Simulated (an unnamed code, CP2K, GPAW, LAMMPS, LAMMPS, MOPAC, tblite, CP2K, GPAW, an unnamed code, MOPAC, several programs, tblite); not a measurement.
# CdTe from cheap methods to r2SCAN

Aim: run CdTe through methods of unlike cost and see what each gets, and at what price.

Method: no spin polarisation, static lattice; gaps from single points on the cell relaxed beforehand with r²SCAN, in LAMMPS, MOPAC, tblite, CP2K, GPAW, the unnamed code (versions at each run).

5 further runs of the same task are left out: 1 that didn't finish, 4 set aside as unsound or not needed.

## Step 1: Starting point

It takes space group P6_3mc (No. 186, hexagonal). Conventional cell: a = 4.634 Å, b = 4.634 Å, c = 7.596 Å, α = 90.00°, β = 90.00°, γ = 120.00°. Around Cd (site symmetry 3m) lie 4 Te at 2.84 Å. Te (site symmetry 3m) has 4 Cd at 2.84 Å as nearest neighbours.

Structure file:

```cif
data_structure
_symmetry_space_group_name_H-M 'P 1'
_symmetry_Int_Tables_number 1
_cell_length_a 4.6337
_cell_length_b 4.6337
_cell_length_c 7.5962
_cell_angle_alpha 90.000
_cell_angle_beta 90.000
_cell_angle_gamma 119.984
_cell_volume 141.27
loop_
_atom_site_label
_atom_site_type_symbol
_atom_site_fract_x
_atom_site_fract_y
_atom_site_fract_z
_atom_site_occupancy
Cd1 Cd 0.83344 0.16656 0.00027 1
Cd2 Cd 0.16656 0.83344 0.50027 1
Te1 Te 0.16679 0.83321 0.87473 1
Te2 Te 0.83321 0.16679 0.37473 1
```

The structure type (database structure) is imposed and need not be the compound's stable one.

## Step 2: CdTeSe.bop.table (force field, LAMMPS 22 Jul 2025 update 4)

A classical potential has no electrons, so it gives no gap; it was fitted to a limited set of data, and other properties can be far off.

Contents of data.lmp:

```
crystal

4 atoms
2 atom types

0.0 4.63365769 xlo xhi
0.0 4.01350633 ylo yhi
0.0 7.59621264 zlo zhi
-2.31571814 0.00000000 -0.00000000 xy xz yz

Masses

1 112.4140
2 127.6000

Atoms

1 1 3.47618509 0.66848070 0.00201942
2 1 -1.15824554 3.34502563 3.80012574
3 2 -1.15666633 3.34411359 6.64466664
4 2 3.47460588 0.66939275 2.84656032
```

Contents of in.lmp:

```
units metal
boundary p p p
atom_style atomic
read_data data.lmp
pair_style bop
pair_coeff * * CdTeSe.bop.table Cd Te
comm_modify cutoff 15.0
thermo_style custom step pe press pxx pyy pzz pyz pxz pxy vol fmax
thermo_modify format float %.8f
dump 1 all custom 1 dump.lmp id type x y z fx fy fz
dump_modify 1 sort id format float %.8f
run 0
```

Launch:

```console
lmp -in in.lmp -log none -nocite
```

Log:

```text
using 1 OpenMP thread(s) per MPI task
Reading data file ...
  triclinic box = (0 0 0) to (4.6336577 4.0135063 7.5962126) with tilt (-2.3157181 0 -0)
WARNING: Triclinic box skew is large. LAMMPS will run inefficiently. (src/src/domain.cpp:221)
  1 by 1 by 1 MPI processor grid
  reading atoms ...
  4 atoms
  read_data CPU = 0.000 seconds
WARNING: No fixes with time integration, atoms won't move
Neighbor list info ...
  max neighbors/atom: 2000, page size: 100000
  master list distance cutoff = 6.649414
  ghost atom cutoff = 15
  binsize = 3.324707, bins = 3 2 3
  1 neighbor lists, perpetual/occasional/extra = 1 0 0
  (1) pair bop, perpetual
      attributes: full, newton on, ghost
      pair build: full/bin/ghost
      stencil: full/ghost/bin/3d
      bin: standard
Setting up Verlet run ...
  Unit style    : metal
  Current step  : 0
  Time step     : 0.001
Per MPI rank memory allocation (min/avg/max) = 5.105 | 5.105 | 5.105 Mbytes
   Step         PotEng         Press           Pxx            Pyy            Pzz            Pyz            Pxz            Pxy           Volume          Fmax
         0  -8.57599122 -12167.44327295 -11565.30156704 -11646.81580098 -13290.21245082 0.00048503 -0.00000030 -70.63886961 141.26839562 0.00428054
Loop time of 2.056e-06 on 1 procs for 0 steps with 4 atoms

48.6% CPU use with 1 MPI tasks x 1 OpenMP threads

MPI task timing breakdown:
Section |  min time  |  avg time  |  max time  |%varavg| %total
---------------------------------------------------------------
Pair    | 0          | 0          | 0          |   0.0 |  0.00
Neigh   | 0          | 0          | 0          |   0.0 |  0.00
Comm    | 0          | 0          | 0          |   0.0 |  0.00
Output  | 0          | 0          | 0          |   0.0 |  0.00
Modify  | 0          | 0          | 0          |   0.0 |  0.00
Other   |            | 2.056e-06  |            |       |100.00

Nlocal:              4 ave           4 max           4 min
Histogram: 1 0 0 0 0 0 0 0 0 0
Nghost:           1212 ave        1212 max        1212 min
Histogram: 1 0 0 0 0 0 0 0 0 0
Neighs:              0 ave           0 max           0 min
Histogram: 1 0 0 0 0 0 0 0 0 0
FullNghs:          128 ave         128 max         128 min
Histogram: 1 0 0 0 0 0 0 0 0 0

Total # of neighbors = 128
Ave neighs/atom = 32
Neighbor list builds = 0
Dangerous builds = 0
```

Run time: 0.13 s. Hardware: 1 thread of Arm Neoverse V1, shared host; peak memory 0.035 GiB.

Pressure -1.2 GPa.

## Step 3: CdTeSe.bop.table: relaxing cell and atoms

data.lmp is that of step 2.

Changes to in.lmp since step 2:

```diff
@@ -9,4 +9,12 @@
 thermo_modify format float %.8f
-dump 1 all custom 1 dump.lmp id type x y z fx fy fz
+dump 1 all custom 10 dump.lmp id type x y z fx fy fz
 dump_modify 1 sort id format float %.8f
+thermo 10
+fix 1 all box/relax tri 0.0 vmax 0.001
+min_style cg
+minimize 0.0 1.0e-6 400 4000
+minimize 0.0 1.0e-6 400 4000
+unfix 1
+undump 1
+write_dump all custom end.lmp id type x y z modify sort id format float %.8f
 run 0
```

Launch:

```console
lmp -in in.lmp -log none -nocite
```

Log:

```text
using 1 OpenMP thread(s) per MPI task
Reading data file ...
  triclinic box = (0 0 0) to (4.6336577 4.0135063 7.5962126) with tilt (-2.3157181 0 -0)
WARNING: Triclinic box skew is large. LAMMPS will run inefficiently. (src/src/domain.cpp:221)
  1 by 1 by 1 MPI processor grid
  reading atoms ...
  4 atoms
  read_data CPU = 0.000 seconds
Neighbor list info ...
  max neighbors/atom: 2000, page size: 100000
  master list distance cutoff = 6.649414
  ghost atom cutoff = 15
  binsize = 3.324707, bins = 3 2 3
  1 neighbor lists, perpetual/occasional/extra = 1 0 0
  (1) pair bop, perpetual
      attributes: full, newton on, ghost
      pair build: full/bin/ghost
      stencil: full/ghost/bin/3d
      bin: standard
Setting up cg style minimization ...
  Unit style    : metal
  Current step  : 0
WARNING: Energy due to 6 extra global DOFs will be included in minimizer energies
 (src/src/min.cpp:222)
Per MPI rank memory allocation (min/avg/max) = 6.23 | 6.23 | 6.23 Mbytes
   Step         PotEng         Press           Pxx            Pyy            Pzz            Pyz            Pxz            Pxy           Volume          Fmax
         0  -8.57599122 -12167.44327295 -11565.30156704 -11646.81580098 -13290.21245082 0.00048503 -0.00000030 -70.63886961 141.26839562 0.00428054
        10  -8.59412335 -2959.80416561 -2734.12835635 -2771.96879696 -3373.31534352 0.00040599 0.00000115 1052.87916872 137.47110866 0.02194727
        20  -8.59538663 2.55459650 -0.53553501 -0.52586498 8.72518948 0.00039265 -0.00000170 30.69887677 136.35548352 0.00121737
        30  -8.59538734 -0.60052151 -1.29094903 -1.56030921 1.04969371 -0.00908503 0.00004134 -0.54338244 136.35665064 0.00004426
        40  -8.59538734 0.02829066 0.02962923 -0.06899479 0.12423754 0.04722631 -0.00023181 0.11231716 136.35641869 0.00001364
        50  -8.59538734 -0.00072512 0.01120096 -0.01479572 0.00141940 -0.00169742 0.00000204 -0.02429385 136.35642939 0.00000108
        54  -8.59538734 0.00185484 -0.00082869 0.00363498 0.00275822 0.00255148 -0.00002063 -0.00009956 136.35642844 0.00000037
Loop time of 0.0239807 on 1 procs for 54 steps with 4 atoms

100.0% CPU use with 1 MPI tasks x 1 OpenMP threads

Minimization stats:
  Stopping criterion = force tolerance
  Energy initial, next-to-last, final =
     -8.57599122417522  -8.59538734320108  -8.59538734320117
  Force two-norm initial, final = 1.8622041 8.8201177e-07
  Force max component initial, final = 1.1718353 3.6524726e-07
  Final line search alpha, max atom move = 1 3.6524726e-07
  Iterations, force evaluations = 54 93

MPI task timing breakdown:
Section |  min time  |  avg time  |  max time  |%varavg| %total
---------------------------------------------------------------
Pair    | 0.022145   | 0.022145   | 0.022145   |   0.0 | 92.35
Neigh   | 0          | 0          | 0          |   0.0 |  0.00
Comm    | 0.00038583 | 0.00038583 | 0.00038583 |   0.0 |  1.61
Output  | 0.00019812 | 0.00019812 | 0.00019812 |   0.0 |  0.83
Modify  | 0          | 0          | 0          |   0.0 |  0.00
Other   |            | 0.001252   |            |       |  5.22

Nlocal:              4 ave           4 max           4 min
Histogram: 1 0 0 0 0 0 0 0 0 0
Nghost:           1212 ave        1212 max        1212 min
Histogram: 1 0 0 0 0 0 0 0 0 0
Neighs:              0 ave           0 max           0 min
Histogram: 1 0 0 0 0 0 0 0 0 0
FullNghs:          128 ave         128 max         128 min
Histogram: 1 0 0 0 0 0 0 0 0 0

Total # of neighbors = 128
Ave neighs/atom = 32
Neighbor list builds = 0
Dangerous builds = 0
Setting up cg style minimization ...
  Unit style    : metal
  Current step  : 54
WARNING: Energy due to 6 extra global DOFs will be included in minimizer energies
 (src/src/min.cpp:222)
Per MPI rank memory allocation (min/avg/max) = 7.492 | 7.492 | 7.492 Mbytes
   Step         PotEng         Press           Pxx            Pyy            Pzz            Pyz            Pxz            Pxy           Volume          Fmax
        54  -8.59538734 0.00185484 -0.00082869 0.00363498 0.00275822 0.00255148 -0.00002063 -0.00009956 136.35642844 0.00000037
        59  -8.59538734 0.00298411 0.00338733 0.00339588 0.00216913 0.00099254 -0.00001572 0.00564839 136.35642803 0.00000018
Loop time of 0.00305009 on 1 procs for 5 steps with 4 atoms

100.0% CPU use with 1 MPI tasks x 1 OpenMP threads

Minimization stats:
  Stopping criterion = force tolerance
  Energy initial, next-to-last, final =
     -8.59538734320117   -8.5953873432014  -8.59538734320142
  Force two-norm initial, final = 8.7971509e-07 8.6075141e-07
  Force max component initial, final = 3.6524726e-07 5.5508444e-07
  Final line search alpha, max atom move = 1 5.5508444e-07
  Iterations, force evaluations = 5 10

MPI task timing breakdown:
Section |  min time  |  avg time  |  max time  |%varavg| %total
---------------------------------------------------------------
Pair    | 0.0028136  | 0.0028136  | 0.0028136  |   0.0 | 92.25
Neigh   | 0          | 0          | 0          |   0.0 |  0.00
Comm    | 5.1026e-05 | 5.1026e-05 | 5.1026e-05 |   0.0 |  1.67
Output  | 0          | 0          | 0          |   0.0 |  0.00
Modify  | 0          | 0          | 0          |   0.0 |  0.00
Other   |            | 0.0001855  |            |       |  6.08

Nlocal:              4 ave           4 max           4 min
Histogram: 1 0 0 0 0 0 0 0 0 0
Nghost:           1340 ave        1340 max        1340 min
Histogram: 1 0 0 0 0 0 0 0 0 0
Neighs:              0 ave           0 max           0 min
Histogram: 1 0 0 0 0 0 0 0 0 0
FullNghs:          128 ave         128 max         128 min
Histogram: 1 0 0 0 0 0 0 0 0 0

Total # of neighbors = 128
Ave neighs/atom = 32
Neighbor list builds = 0
Dangerous builds = 0
WARNING: No fixes with time integration, atoms won't move
Setting up Verlet run ...
  Unit style    : metal
  Current step  : 59
  Time step     : 0.001
Per MPI rank memory allocation (min/avg/max) = 5.117 | 5.117 | 5.117 Mbytes
   Step         PotEng         Press           Pxx            Pyy            Pzz            Pyz            Pxz            Pxy           Volume          Fmax
        59  -8.59538734 0.00298411 0.00338733 0.00339588 0.00216913 0.00099254 -0.00001572 0.00564839 136.35642803 0.00000018
Loop time of 1.181e-06 on 1 procs for 0 steps with 4 atoms

84.7% CPU use with 1 MPI tasks x 1 OpenMP threads

MPI task timing breakdown:
Section |  min time  |  avg time  |  max time  |%varavg| %total
---------------------------------------------------------------
Pair    | 0          | 0          | 0          |   0.0 |  0.00
Neigh   | 0          | 0          | 0          |   0.0 |  0.00
Comm    | 0          | 0          | 0          |   0.0 |  0.00
Output  | 0          | 0          | 0          |   0.0 |  0.00
Modify  | 0          | 0          | 0          |   0.0 |  0.00
Other   |            | 1.181e-06  |            |       |100.00

Nlocal:              4 ave           4 max           4 min
Histogram: 1 0 0 0 0 0 0 0 0 0
Nghost:           1340 ave        1340 max        1340 min
Histogram: 1 0 0 0 0 0 0 0 0 0
Neighs:              0 ave           0 max           0 min
Histogram: 1 0 0 0 0 0 0 0 0 0
FullNghs:          128 ave         128 max         128 min
Histogram: 1 0 0 0 0 0 0 0 0 0

Total # of neighbors = 128
Ave neighs/atom = 32
Neighbor list builds = 0
Dangerous builds = 0
```

Run time: 0.16 s. Hardware: 1 thread of Arm Neoverse V1, shared host; peak memory 0.035 GiB.

The volume goes from 35.32 to 34.09 Å³ an atom.

Further single points at scaled volumes (its own cell, shape and fractional coordinates held; logs not shown):

```csv
volume (Å³/atom),"energy (meV/atom, from the lowest)"
32.04,15.7
33.07,3.7
34.09,0.0
35.11,3.4
36.13,12.8
```

A third-order Birch-Murnaghan fit gives V₀ = 34.09 Å³ an atom and B₀ = 37 GPa, with shape and fractional coordinates held.

## Step 4: CdTeZnSeHgS0.sw (force field, LAMMPS 22 Jul 2025 update 4)

data.lmp is that of step 3.

Contents of in.lmp:

```
units metal
boundary p p p
atom_style atomic
read_data data.lmp
pair_style sw
pair_coeff * * CdTeZnSeHgS0.sw Cd Te
thermo_style custom step pe press pxx pyy pzz pyz pxz pxy vol fmax
thermo_modify format float %.8f
dump 1 all custom 1 dump.lmp id type x y z fx fy fz
dump_modify 1 sort id format float %.8f
run 0
```

Launch:

```console
lmp -in in.lmp -log none -nocite
```

Log:

```text
using 1 OpenMP thread(s) per MPI task
Reading data file ...
  triclinic box = (0 0 0) to (4.6336577 4.0135063 7.5962126) with tilt (-2.3157181 0 -0)
WARNING: Triclinic box skew is large. LAMMPS will run inefficiently. (src/src/domain.cpp:221)
  1 by 1 by 1 MPI processor grid
  reading atoms ...
  4 atoms
  read_data CPU = 0.000 seconds
WARNING: No fixes with time integration, atoms won't move
Neighbor list info ...
  max neighbors/atom: 2000, page size: 100000
  master list distance cutoff = 6.6320004
  ghost atom cutoff = 6.6320004
  binsize = 3.3160002, bins = 3 2 3
  1 neighbor lists, perpetual/occasional/extra = 1 0 0
  (1) pair sw, perpetual
      attributes: full, newton on
      pair build: full/bin/atomonly
      stencil: full/bin/3d
      bin: standard
Setting up Verlet run ...
  Unit style    : metal
  Current step  : 0
  Time step     : 0.001
Per MPI rank memory allocation (min/avg/max) = 3.076 | 3.076 | 3.076 Mbytes
   Step         PotEng         Press           Pxx            Pyy            Pzz            Pyz            Pxz            Pxy           Volume          Fmax
         0  -8.68526482 -15496.18378857 -14818.49877206 -14914.14141529 -16755.91117834 0.00057158 -0.00000017 -82.88231222 141.26839562 0.00371944
Loop time of 2.051e-06 on 1 procs for 0 steps with 4 atoms

48.8% CPU use with 1 MPI tasks x 1 OpenMP threads

MPI task timing breakdown:
Section |  min time  |  avg time  |  max time  |%varavg| %total
---------------------------------------------------------------
Pair    | 0          | 0          | 0          |   0.0 |  0.00
Neigh   | 0          | 0          | 0          |   0.0 |  0.00
Comm    | 0          | 0          | 0          |   0.0 |  0.00
Output  | 0          | 0          | 0          |   0.0 |  0.00
Modify  | 0          | 0          | 0          |   0.0 |  0.00
Other   |            | 2.051e-06  |            |       |100.00

Nlocal:              4 ave           4 max           4 min
Histogram: 1 0 0 0 0 0 0 0 0 0
Nghost:            156 ave         156 max         156 min
Histogram: 1 0 0 0 0 0 0 0 0 0
Neighs:              0 ave           0 max           0 min
Histogram: 1 0 0 0 0 0 0 0 0 0
FullNghs:          128 ave         128 max         128 min
Histogram: 1 0 0 0 0 0 0 0 0 0

Total # of neighbors = 128
Ave neighs/atom = 32
Neighbor list builds = 0
Dangerous builds = 0
```

It took 0.12 s on 1 thread of Arm Neoverse V1, shared host; peak memory 0.03 GiB.

Pressure -1.5 GPa.

(Continued in part 2 of 3.)
